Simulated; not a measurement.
# CoPdO2: pulling the crystal apart, part 2 of 2

This session takes CoPdO2 and sets out to open the crystal across a (0 0 1) plane.

DFT PBE+U, scalar-relativistic, plane waves, PAW. Earlier steps stand in the parts before.

### Step 5. At d = 1.00 Å

Input file input.yaml:

```yaml
crystal:
  lattice:
    - [-1.4330852831, -2.4821765219, 0.0]
    - [1.4330852831, -2.4821765219, 0.0]
    - [0.0, 0.0, 18.8332604672]
  atoms:
    - { symbol: Co, position: [1.0, 1.0, 0.2110172109] }
    - { symbol: Co, position: [0.3333333333, 0.3333333333, 0.5266513607] }
    - { symbol: Co, position: [0.6666666667, 0.6666666667, 0.8422855105] }
    - { symbol: Pd, position: [0.3333333333, 0.3333333333, 0.053200136] }
    - { symbol: Pd, position: [0.6666666667, 0.6666666667, 0.3688342858] }
    - { symbol: Pd, position: [1.0, 0.0, 0.6844684356] }
    - { symbol: O, position: [1.0, 1.0, 0.7907972198] }
    - { symbol: O, position: [0.3333333333, 0.3333333333, 0.1595289202] }
    - { symbol: O, position: [0.6666666667, 0.6666666667, 0.47516307] }
    - { symbol: O, position: [1.0, 1.0, 0.5781396513] }
    - { symbol: O, position: [0.3333333333, 0.3333333333, 0.8937738011] }
    - { symbol: O, position: [0.6666666667, 0.6666666667, 0.2625055015] }
basis:
  ecutwfc: 420
kpoints:
  mp_grid: { grid: [19, 19, 3] }
hamiltonian:
  xc: pbe
  hubbard: { sites: [{ species: Co, l: d, u_eff: 3.32 }] }
scf:
  occupations: { method: gaussian, width: 0.15 }
output:
  forces: true
  stress: true
  eigenvalues: true
```

Launch:

```sh
$ dft run input.yaml --threads 2 --pin off --max-ram 5120MiB --backend cpu --events-out ev --progress --plain --runs-dir out
```

The program printed (excerpt; [...] marks lines left out):

```text
Warning: RAYON_NUM_THREADS=2 ignored (pool sized by the plan → 2); use --threads N
Co: projections on atomic orbitals take those of the free atom [Ne] 3s2 3p6 3d7 4s2, of charge +0.00 (hamiltonian.pseudopotentials.projection_atoms); the dataset's partial waves leave at most 1.4e-6 of an orbital's norm unspanned inside its sphere
Pd: projections on atomic orbitals take those of the free atom [Ar 3d10] 4s2 4p6 4d10, of charge +0.00 (hamiltonian.pseudopotentials.projection_atoms); the dataset's partial waves leave at most 1.0e-5 of an orbital's norm unspanned inside its sphere
O: projections on atomic orbitals take those of the free atom [He] 2s2 2p4, of charge +0.00 (hamiltonian.pseudopotentials.projection_atoms); the dataset's partial waves leave at most 1.9e-8 of an orbital's norm unspanned inside its sphere
[...]
Pseudopotentials: kind: paw
[...]
SCF converged after 38 iterations
Free energy (F): -39690.335521 eV
[...]
E sigma→0 (E₀):  -39690.312454 eV
Entropy (-TS):   -0.046135 eV (-3.845 meV/atom)
Fermi energy:    12.764770 eV
[...]
--- Forces (eV/Å), atoms counted from 1 ---
  atom   1  Co    -0.00000000    -0.00000000     0.00125260
  atom   2  Co     0.00000000     0.00000000     0.01870424
  atom   3  Co     0.00000000     0.00000000     0.78850580
  atom   4  Pd    -0.00000000    -0.00000000    -1.03366608
  atom   5  Pd     0.00000000     0.00000000     0.05551159
  atom   6  Pd     0.00000000    -0.00000000     0.41717056
  atom   7  O      0.00000000    -0.00000000    -0.39159190
  atom   8  O     -0.00000000    -0.00000000     0.07955896
[...]
--- Stress (GPa, compression-positive) ---
       -1.261584      -0.000000      -0.000000
       -0.000000      -1.261584      -0.000000
       -0.000000      -0.000000      -3.994104
  P = ⅓ Tr σ = -2.1724 GPa (-21.724 kbar)
--- Band table (eV; the first three rows and the last of 110) ---
[...]
Occupation matrices written to <dir>
```

Wall time 6.5 min (2 threads of AMD EPYC 7R43 (Zen 3), shared host); peak memory 1.5 GiB.

### Step 6. At d = 3.00 Å

Input file input.yaml:

```yaml
crystal:
  lattice:
    - [-1.4330852831, -2.4821765219, 0.0]
    - [1.4330852831, -2.4821765219, 0.0]
    - [0.0, 0.0, 20.8332604672]
  atoms:
    - { symbol: Co, position: [1.0, 1.0, 0.1907594878] }
    - { symbol: Co, position: [0.3333333333, 0.3333333333, 0.4760926532] }
    - { symbol: Co, position: [0.6666666667, 0.6666666667, 0.7614258187] }
    - { symbol: Pd, position: [0.3333333333, 0.3333333333, 0.048092905] }
    - { symbol: Pd, position: [0.6666666667, 0.6666666667, 0.3334260705] }
    - { symbol: Pd, position: [1.0, 0.0, 0.6187592359] }
    - { symbol: O, position: [1.0, 1.0, 0.7148804212] }
    - { symbol: O, position: [0.3333333333, 0.3333333333, 0.1442140903] }
    - { symbol: O, position: [0.6666666667, 0.6666666667, 0.4295472557] }
    - { symbol: O, position: [1.0, 1.0, 0.5226380507] }
    - { symbol: O, position: [0.3333333333, 0.3333333333, 0.8079712161] }
    - { symbol: O, position: [0.6666666667, 0.6666666667, 0.2373048852] }
basis:
  ecutwfc: 420
kpoints:
  mp_grid: { grid: [19, 19, 3] }
hamiltonian:
  xc: pbe
  hubbard: { sites: [{ species: Co, l: d, u_eff: 3.32 }] }
scf:
  occupations: { method: gaussian, width: 0.15 }
output:
  forces: true
  stress: true
  eigenvalues: true
```

Launch:

```sh
$ dft run input.yaml --threads 2 --pin off --max-ram 5120MiB --backend cpu --events-out ev --progress --plain --runs-dir out
```

The program printed:

```text
Warning: RAYON_NUM_THREADS=2 ignored (pool sized by the plan → 2); use --threads N
Co: projections on atomic orbitals take those of the free atom [Ne] 3s2 3p6 3d7 4s2, of charge +0.00 (hamiltonian.pseudopotentials.projection_atoms); the dataset's partial waves leave at most 1.4e-6 of an orbital's norm unspanned inside its sphere
Pd: projections on atomic orbitals take those of the free atom [Ar 3d10] 4s2 4p6 4d10, of charge +0.00 (hamiltonian.pseudopotentials.projection_atoms); the dataset's partial waves leave at most 1.0e-5 of an orbital's norm unspanned inside its sphere
O: projections on atomic orbitals take those of the free atom [He] 2s2 2p4, of charge +0.00 (hamiltonian.pseudopotentials.projection_atoms); the dataset's partial waves leave at most 1.9e-8 of an orbital's norm unspanned inside its sphere
Engine: dft, x86_64-unknown-linux-gnu
Pseudopotentials: kind: paw
Pseudopotential: Co, paw, valence charge 17, recommended cutoff 420 eV (normal), Co.paw
Pseudopotential: Pd, paw, valence charge 18, recommended cutoff 420 eV (normal), Pd.paw
Pseudopotential: O, paw, valence charge 6, recommended cutoff 420 eV (normal), O.paw
Functional definition: PBE
  parameter kappa = 0.804
  parameter beta = 0.06672455060314922
  exchange = pbe_x(kappa = kappa, mu = beta*pi^2/3)
  correlation = pbe_c(beta = beta)
Crystal: 12 atoms, lattice volume = 148.215 Å³
Basis set: ecut = 420 eV, 2913 PW (Γ), exchange–correlation on 40×40×288 points (8 copies of the dense FFT grid, shifted against one another)
Bands: 85, of which v1, the nominal top of the filled ones, is band 71 counted from 1 (70 counted from 0)
Symmetry: 6 space group operations
Space group: P3m1 (ITA 156), of the structure as read, at distance tolerance 5.3e-5 Å
k-points: 110 of 1083 (time reversal used)
Non-local potential: Co, projectors of the file, l = 0: 3, l = 1: 2, l = 2: 3, l = 3: 1
Non-local potential: Pd, projectors of the file, l = 0: 2, l = 1: 2, l = 2: 2, l = 3: 1
Non-local potential: O, projectors of the file, l = 0: 2, l = 1: 2, l = 2: 1
PAW form: soft (Blöchl's): semilocal exchange-correlation on the pseudo side does not see the compensation charge
PAW one-centre angular grid: Co, 590 points (default); XC on 64 Gauss nodes
PAW one-centre angular grid: Pd, 590 points (default); XC on 64 Gauss nodes
PAW one-centre angular grid: O, 110 points (default); XC on 64 Gauss nodes
Initial density: superposition of atomic densities (chi_scale 0.1, normalization cell, long waves of neutral atoms (reshape's long-wave potential 2.52 eV rms, cloud 2.05 Å wide))
Initial wavefunctions: pseudopotential atomic-orbital guess
Functional: x = pbe(κ = 0.804, μ = 0.2195149727645171), c = pbe(β = 0.06672455060314922)
SCF iter   1: F=—  HF=-39726.568247 eV  |F-HF|=—  |Δ(HF+E_count)|=         —  Δρ=5.74e-1  dr2=9.81e2  ethr=3.10e-3  ⟨swp⟩=6.2  Hψ=32807  notcnv=0  defer=91
preconditioner: auto → LDOS  [metal: Δε(μ)=0.007 eV  Ē_g=10.407 eV  σ=0.150 eV  W_gap=0.03  n_scr=58 (ndim 8)  ℏωp=29.4 eV  f_vac=0.133  D(μ)=7.07/eV (n_scr^D=72)  β→1.0]
SCF iter   2: F=—  HF=-40696.520672 eV  |F-HF|=—  |Δ(HF+E_count)|=    9.70e2  Δρ=1.65e0  dr2=6.28e3  ethr=3.10e-3  ⟨swp⟩=22.8  Hψ=106629  notcnv=0  defer=592  recentre
SCF iter   3: F=—  HF=-39742.509382 eV  |F-HF|=—  |Δ(HF+E_count)|=    9.54e2  Δρ=6.39e-1  dr2=1.39e3  ethr=3.10e-3  ⟨swp⟩=14.6  Hψ=95352  notcnv=0  defer=768
SCF iter   4: F=—  HF=-39729.137894 eV  |F-HF|=—  |Δ(HF+E_count)|=    1.34e1  Δρ=5.95e-1  dr2=1.06e3  ethr=3.10e-3  ⟨swp⟩=9.8  Hψ=38104  notcnv=0  defer=419
SCF iter   5: F=—  HF=-39696.321868 eV  |F-HF|=—  |Δ(HF+E_count)|=    3.28e1  Δρ=2.21e-1  dr2=1.59e2  ethr=3.10e-3  ⟨swp⟩=5.3  Hψ=28393  notcnv=0  defer=401
SCF iter   6: F=—  HF=-39692.411509 eV  |F-HF|=—  |Δ(HF+E_count)|=    3.91e0  Δρ=1.68e-1  dr2=7.38e1  ethr=3.10e-3  ⟨swp⟩=2.9  Hψ=17228  notcnv=0  defer=396
SCF iter   7: F=—  HF=-39689.575064 eV  |F-HF|=—  |Δ(HF+E_count)|=    2.84e0  Δρ=8.41e-2  dr2=1.51e1  ethr=3.10e-3  ⟨swp⟩=3.5  Hψ=17716  notcnv=0  defer=496
SCF iter   8: F=—  HF=-39690.927848 eV  |F-HF|=—  |Δ(HF+E_count)|=    1.35e0  Δρ=7.79e-2  dr2=2.07e1  ethr=3.10e-3  ⟨swp⟩=2.7  Hψ=17083  notcnv=0  defer=472
SCF iter   9: F=—  HF=-39694.548708 eV  |F-HF|=—  |Δ(HF+E_count)|=    3.62e0  Δρ=2.35e-1  dr2=1.96e2  ethr=3.10e-3  ⟨swp⟩=2.9  Hψ=19762  notcnv=0  defer=507  recentre
SCF iter  10: F=—  HF=-39689.830731 eV  |F-HF|=—  |Δ(HF+E_count)|=    4.72e0  Δρ=4.34e-2  dr2=8.06e0  ethr=3.10e-3  ⟨swp⟩=3.9  Hψ=20413  notcnv=0  defer=390
SCF iter  11: F=—  HF=-39690.015334 eV  |F-HF|=—  |Δ(HF+E_count)|=   1.85e-1  Δρ=4.54e-2  dr2=9.76e0  ethr=3.10e-3  ⟨swp⟩=2.0  Hψ=11738  notcnv=0  defer=470
SCF iter  12: F=—  HF=-39689.928703 eV  |F-HF|=—  |Δ(HF+E_count)|=   8.66e-2  Δρ=3.36e-2  dr2=6.80e0  ethr=3.10e-3  ⟨swp⟩=2.0  Hψ=9589  notcnv=0  defer=470
SCF iter  13: F=—  HF=-39689.940587 eV  |F-HF|=—  |Δ(HF+E_count)|=   1.19e-2  Δρ=3.22e-2  dr2=5.51e0  ethr=3.10e-3  ⟨swp⟩=2.0  Hψ=10863  notcnv=0  defer=490
Error: SIGTERM received: cancelled by the caller after 13 completed SCF iterations
```

It took 4.8 min on 2 threads of AMD EPYC 7R43 (Zen 3), shared host.

Time ran out before the run ended; nothing from it is used below.

### Step 7. All points together

```csv
point,energy above the reference (meV/cell),pressure (GPa),largest force (eV/Å)
d = 1.00 Å,1237.8,-2.2,1.03
```

### Step 8. Summary of results

This closing draws on all 2 parts.

| quantity | value |
| --- | --- |
| points finished | 1 |
| costliest of them | 1237.8 meV/cell at d = 1.00 Å |
| step 3, run with xc_grid 3 (against step 2) | 0.0 meV/atom |

What this shows: No fit is made from so few points. Spin polarisation is off in the runs that give these values; a magnetic solution could lie lower. 
